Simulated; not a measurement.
# I: energies, forces and stress near the listed structure, part 2 of 2

Aim: see how energy, forces, stress and gap of I answer to moves of single atoms, further strains and shifts, distortions that keep the symmetry. Nothing is relaxed unless a step says so.

DFT PBEsol, scalar-relativistic, plane waves, PAW. The steps go on from the part before.

## Step 4: A distortion that keeps the symmetry

The change: strain xx, yy, zz, yz, xz, xy = -4.7, +7.1, +1.5, +0.0, +0.0, +0.0 %; atoms moved by 0.10 Å root mean square, at most 0.10 Å.

Input file input.yaml:

```yaml
crystal:
  lattice:
    - [3.458204575, -2.56824995, 0.0]
    - [3.458204575, 2.56824995, 0.0]
    - [0.0, 0.0, 9.9310032]
  atoms:
    - { symbol: I, position: [0.8314721289, 0.1685278711, 0.1123062568] }
    - { symbol: I, position: [0.6685278711, 0.3314721289, 0.6123062568] }
    - { symbol: I, position: [0.1685278711, 0.8314721289, 0.8876937432] }
    - { symbol: I, position: [0.3314721289, 0.6685278711, 0.3876937432] }
basis:
  ecutwfc: 420
kpoints:
  mp_grid: { grid: [8, 8, 4] }
hamiltonian:
  xc: pbesol
scf:
  occupations: { method: gaussian, width: 0.02 }
output:
  forces: true
  stress: true
  eigenvalues: true
  populations: true
```

The run is started by

```sh
$ dft run input.yaml --threads 1 --pin off --max-ram 1331MiB --backend cpu --events-out ev --progress --plain --runs-dir out
```

The program printed:

```text
Warning: RAYON_NUM_THREADS=1 ignored (pool sized by the plan → 1); use --threads N
Engine: dft, aarch64-unknown-linux-gnu
Pseudopotentials: kind: paw
Pseudopotential: I, paw, valence charge 17, recommended cutoff 420 eV (normal), I.paw
Functional definition: PBEsol
  exchange = pbesol_x
  correlation = pbesol_c
Crystal: 4 atoms, lattice volume = 176.405 Å³
Basis set: ecut = 420 eV, 3443 PW (Γ), exchange–correlation on 60×60×144 points (8 copies of the dense FFT grid, shifted against one another)
Bands: 41, of which v1, the nominal top of the filled ones, is band 34 counted from 1 (33 counted from 0)
Symmetry: 8 space group operations
Space group: Cmce (ITA 64), of the structure as read, at distance tolerance 5.6e-5 Å
k-points: 63 of 256
Non-local potential: I, projectors of the file, l = 0: 2, l = 1: 2, l = 2: 2, l = 3: 2
PAW form: soft (Blöchl's): semilocal exchange-correlation on the pseudo side does not see the compensation charge
PAW frozen core: I, regenerated for the run's functional, and the local potential with it (the file was generated under x = pbe(κ = 0.804, μ = 0.2195149727645171), c = pbe(β = 0.06672455060314922))
PAW one-centre angular grid: I, 590 points (default); XC on 64 Gauss nodes
Initial density: superposition of atomic densities (neutral atoms: chi_scale 0, normalization atom), corrected by the library's trained network
Initial wavefunctions: pseudopotential atomic-orbital guess
Functional: x = pbesol(κ = 0.804, μ = 0.12345679012345678), c = pbesol(β = 0.046)
SCF iter   1: F=—  HF=-29728.715006 eV  |F-HF|=—  |Δ(HF+E_count)|=         —  Δρ=1.92e-3  dr2=5.66e-3  ethr=1.77e-3  ⟨swp⟩=9.8  Hψ=12535  notcnv=0  defer=3
preconditioner: auto → Resta (q_TF=auto, 2.328 Å⁻¹)  ε∞=3.2  [insulator: Δε(μ)=0.872 eV  Ē_g=9.875 eV  σ=0.020 eV  W_gap=1.00  n_scr=36 (ndim 8)  ℏωp=14.8 eV  f_vac=0.053  D(μ)=0.00/eV (n_scr^D=0)  ε∞_Penn≈3.2]
SCF iter   2: F=—  HF=-29728.713795 eV  |F-HF|=—  |Δ(HF+E_count)|=   1.21e-3  Δρ=1.11e-3  dr2=1.69e-3  ethr=8.32e-6  ⟨swp⟩=2.6  Hψ=4338  notcnv=0  defer=128
SCF iter   3: F=—  HF=-29728.713989 eV  |F-HF|=—  |Δ(HF+E_count)|=   1.94e-4  Δρ=3.36e-4  dr2=2.39e-4  ethr=2.49e-6  ⟨swp⟩=2.0  Hψ=4893  notcnv=0  defer=128
SCF iter   4: F=—  HF=-29728.713944 eV  |F-HF|=—  |Δ(HF+E_count)|=   4.52e-5  Δρ=1.19e-4  dr2=3.23e-5  ethr=3.51e-7  ⟨swp⟩=2.1  Hψ=4327  notcnv=0  defer=128
SCF iter   5: F=—  HF=-29728.713968 eV  |F-HF|=—  |Δ(HF+E_count)|=   2.42e-5  Δρ=2.42e-5  dr2=1.26e-6  ethr=4.75e-8  ⟨swp⟩=2.2  Hψ=4585  notcnv=0  defer=128
SCF iter   6: F=—  HF=-29728.713970 eV  |F-HF|=—  |Δ(HF+E_count)|=   1.37e-6  Δρ=7.54e-6  dr2=1.31e-7  ethr=1.85e-9  ⟨swp⟩=3.0  Hψ=4597  notcnv=0  defer=128
SCF iter   7: F=-29728.713970 eV  HF=-29728.713970 eV  |F-HF|=6.52e-9  |Δ(HF+E_count)|=   1.34e-7  Δρ=2.75e-6  dr2=1.29e-8  ethr=1.47e-10  ⟨swp⟩=12.6  Hψ=11261  notcnv=0
SCF 1 converged in 7 iterations: F = -29728.713970 eV  dr2 = 1.29e-8
SCF converged after 7 iterations
Free energy (F): -29728.713970 eV
Harris-Foulkes:  -29728.713970 eV  (|F-HF|=6.52e-9)
Internal energy: -29728.713970 eV  (E = F + TS)
E sigma→0 (E₀):  -29728.713970 eV
Fermi energy:    4.664246 eV
--- Per-component energies (eV) ---
  E_band       = -1620.028590
  E_kinetic    = 751.665296
  E_local      = -8221.145973  (includes V_loc(G=0)·N_el)
  E_nonlocal   = -360.039868
  E_hartree    = 4187.740139
  E_xc         = -505.093667
  E_vxc        = -508.740413  (∫ρ·V_xc dr)
  E_paw        = -18940.055288  (= ΣΔE_a)
  E_vpaw       = -1657.256380  (= ΣTr[D̂ρ^β])
  E_aug_tail   = 0.000056  (compensation charges beyond the density's cutoff)
  E_ewald      = -6643.433232
  E_core_change = 1.648568  (= ΣΔE_core)
  E_smearing   = -0.000000  (= −TS)
  E_closure    = 0.000000  (closes the sum)
  Σ components = -29728.713970   (vs F -29728.713970, Δ=0.00e0)
--- Forces (eV/Å), atoms counted from 1 ---
  atom   1  I     -0.00000000    -0.46731206    -0.14275419
  atom   2  I      0.00000000     0.46731206    -0.14275419
  atom   3  I      0.00000000     0.46731206     0.14275419
  atom   4  I     -0.00000000    -0.46731206     0.14275419
  max |Σ_I F_I| component: 5.55e-17 eV/Å
--- Stress (GPa, compression-positive) ---
        0.360299       0.000000       0.000000
        0.000000      -3.270547      -0.000000
        0.000000      -0.000000      -4.406655
  P = ⅓ Tr σ = -2.4390 GPa (-24.390 kbar)
--- Band table (eV; the first three rows and the last of 63) ---
  k-point 0: bands = ["-40.4650", "-40.4633", "-40.3994", "-40.3976", "-40.3599", "-40.3590", "-40.3424", "-40.3416", "-40.3054", "-40.3054", "-40.2881", "-40.2881", "-40.0141", "-40.0140", "-40.0125", "-40.0123", "-40.0120", "-40.0117", "-40.0098", "-40.0095", "-8.8393", "-8.4563", "-7.1526", "-6.4920", "0.3361", "1.2153", "2.6185", "2.9491", "3.1706", "3.4775", "3.5078", "3.6083", "3.9610", "4.1779", "5.4075", "5.8488", "9.5136", "9.6721", "10.2450", "10.6984", "11.6414"]
  k-point 1: bands = ["-40.4648", "-40.4636", "-40.3991", "-40.3979", "-40.3598", "-40.3591", "-40.3423", "-40.3417", "-40.3054", "-40.3054", "-40.2881", "-40.2881", "-40.0141", "-40.0140", "-40.0125", "-40.0124", "-40.0120", "-40.0118", "-40.0098", "-40.0096", "-8.7959", "-8.5312", "-7.0395", "-6.5787", "0.4368", "1.0352", "2.8022", "2.9994", "3.1674", "3.3914", "3.5183", "3.5872", "3.9987", "4.1498", "5.3800", "5.6907", "9.6656", "10.0000", "10.2863", "10.7635", "11.2804"]
  k-point 2: bands = ["-40.4642", "-40.4642", "-40.3985", "-40.3985", "-40.3594", "-40.3594", "-40.3420", "-40.3420", "-40.3054", "-40.3054", "-40.2881", "-40.2881", "-40.0141", "-40.0141", "-40.0124", "-40.0124", "-40.0119", "-40.0119", "-40.0097", "-40.0097", "-8.6779", "-8.6779", "-6.7973", "-6.7973", "0.7036", "0.7036", "3.0658", "3.0658", "3.1811", "3.1811", "3.5480", "3.5480", "4.0785", "4.0785", "5.4443", "5.4443", "10.0852", "10.0852", "10.6655", "10.6655", "10.9578"]
  k-point 62: bands = ["-40.4641", "-40.4641", "-40.3985", "-40.3985", "-40.3594", "-40.3594", "-40.3420", "-40.3420", "-40.3053", "-40.3053", "-40.2879", "-40.2879", "-40.0135", "-40.0135", "-40.0124", "-40.0124", "-40.0119", "-40.0119", "-40.0097", "-40.0097", "-8.3009", "-8.3009", "-6.6857", "-6.6857", "0.6151", "0.6151", "1.2226", "1.2226", "2.5980", "2.5980", "2.9643", "2.9643", "3.4236", "3.4236", "5.0983", "5.0983", "10.3792", "10.3792", "11.3327", "11.3327", "11.4449"]
--- Löwdin populations: 4 sites ---
  site symbol       q [e]
     0      I     16.9654
     1      I     16.9654
     2      I     16.9654
     3      I     16.9654
  spilling = 0.002035 (of n_electrons = 68.000000)
```

It took 34 s on 1 thread of an Arm CPU, shared host; peak memory 0.55 GiB.

Per atom:

| atom | Löwdin electrons |
| --- | --- |
| I1 | 16.97 |
| I2 | 16.97 |
| I3 | 16.97 |
| I4 | 16.97 |

## Step 5: All points side by side

What follows sums up all 2 parts.

| step | case | energy (meV/atom) | pressure (GPa) | largest force (eV/Å) | gap on the mesh (eV) |
| --- | --- | --- | --- | --- | --- |
| 2 | a single atom displaced | +0.0 | -0.1 | 0.63 | 1.03 |
| 3 | a distortion of lower symmetry | +24.2 | -2.2 | 0.29 | 1.01 |
| 4 | a distortion that keeps the symmetry | +59.0 | -2.4 | 0.49 | 0.87 |

Energies are counted from step 2, with the smearing taken to zero. 

**Reading.** Among the distorted cells of the listed formula and level the largest force, 0.63 eV/Å, acts on I2 in step 2. Among the distorted cells of the listed formula and level the gap runs from 0.87 eV to 1.03 eV. These runs have no spin-orbit coupling; with I it would split and shift bands.

These are semilocal Kohn-Sham gaps, which aren't the measured quantity. Such gaps usually fall short of the measured ones; spin-orbit coupling, left out here, narrows gaps with I, so the two errors partly cancel.
